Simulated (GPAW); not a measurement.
A calculation with GPAW 26.7.0 of MnS (native input, structure from a POSCAR):

run.py

```python
import numpy as np
from ase.io import read
from gpaw import PW
from gpaw.dft import DFT
from gpaw.hubbard import aoom

atoms = read('POSCAR')

dft = DFT(atoms,
          mode=PW(600),
          xc='PBE',
          kpts={'size': (6, 6, 6), 'gamma': True},
          occupations={'name': 'methfessel-paxton', 'order': 0, 'width': 0.05},
          setups={'Mn': ':d,5.0'},
          nbands=23,
          convergence={'density': 0.0001, 'energy': 1e-05},
          maxiter=120,
          txt='gpaw.txt')
print(f'Energy: {dft.calculate_energy():.6f} eV')
print('Forces (eV/A):')
print(dft.calculate_forces().round(4))
print('Stress (eV/A^3):', dft.calculate_stress().round(6))
dft.write_converged()
dft.write_gpw_file('gs.gpw')
for a, l in {0: 2}.items():
    setup = dft.setups[a]
    for s, D_ii in enumerate(dft.density.D_asii[a]):
        n_mm = aoom(D_ii, l, setup.l_j, setup.n_j, setup.N0_q)[0] / 2
        print(f'atom {a} spin {s} trace {n_mm.trace():.4f} eigenvalues', *np.linalg.eigvalsh(n_mm).round(3))
        np.savetxt(f'occupation-{a}-{s}.dat', n_mm, fmt='%8.4f')
```

POSCAR

```
MnS
1.0
    0.0000000000      2.6122498900      2.6122498900
    2.6122498900      0.0000000000      2.6122498900
    2.6122498900      2.6122498900      0.0000000000
Mn S
1 1
Direct
    0.0000000000      0.0000000000      0.0000000000
    0.5000000000      0.5000000000      0.5000000000
```

Potentials or basis: GPAW PAW data sets (gpaw-data 1.2.1), pw.

Command:

```sh
$ OMP_NUM_THREADS=1 python run.py
```

**Question.** Write the same calculation in another form: native input, structure typed inline.

**Answer.** As run:

The input run.py:

```python
import numpy as np
from ase import Atoms
from gpaw import PW
from gpaw.dft import DFT
from gpaw.hubbard import aoom

atoms = Atoms(['Mn', 'S'],
              cell=[[0.0, 2.61224989, 2.61224989],
                    [2.61224989, 0.0, 2.61224989],
                    [2.61224989, 2.61224989, 0.0]],
              scaled_positions=[[0.0, 0.0, 0.0],
                                [0.5, 0.5, 0.5]],
              pbc=True)

dft = DFT(atoms,
          mode=PW(600),
          xc='PBE',
          kpts={'size': (6, 6, 6), 'gamma': True},
          occupations={'name': 'methfessel-paxton', 'order': 0, 'width': 0.05},
          setups={'Mn': ':d,5.0'},
          nbands=23,
          convergence={'density': 0.0001, 'energy': 1e-05},
          maxiter=120,
          txt='gpaw.txt')
print(f'Energy: {dft.calculate_energy():.6f} eV')
print('Forces (eV/A):')
print(dft.calculate_forces().round(4))
print('Stress (eV/A^3):', dft.calculate_stress().round(6))
dft.write_converged()
dft.write_gpw_file('gs.gpw')
for a, l in {0: 2}.items():
    setup = dft.setups[a]
    for s, D_ii in enumerate(dft.density.D_asii[a]):
        n_mm = aoom(D_ii, l, setup.l_j, setup.n_j, setup.N0_q)[0] / 2
        print(f'atom {a} spin {s} trace {n_mm.trace():.4f} eigenvalues', *np.linalg.eigvalsh(n_mm).round(3))
        np.savetxt(f'occupation-{a}-{s}.dat', n_mm, fmt='%8.4f')
```

Potentials or basis: GPAW PAW data sets (gpaw-data 1.2.1), pw.

Launch:

```bash
$ OMP_NUM_THREADS=1 python run.py
```

Both were run:

|  | native input, structure from a POSCAR | native input, structure typed inline |
| --- | --- | --- |
| Pressure | -12.5 GPa | -12.5 GPa |
| Band gap on the k mesh | none (metal or under the smearing width) | none (metal or under the smearing width) |

Keys that steer only the numerical path or the files written may differ.

Caveat: the run has no spin polarisation; U without spin polarisation on a metal has little footing.

Of two timed runs behind this (inputs of 2 atoms), the shorter needed 7.5 s of wall time and the longer 8 s, on one thread of Intel Xeon 6975P-C (Granite Rapids). The hosts were shared with other jobs.
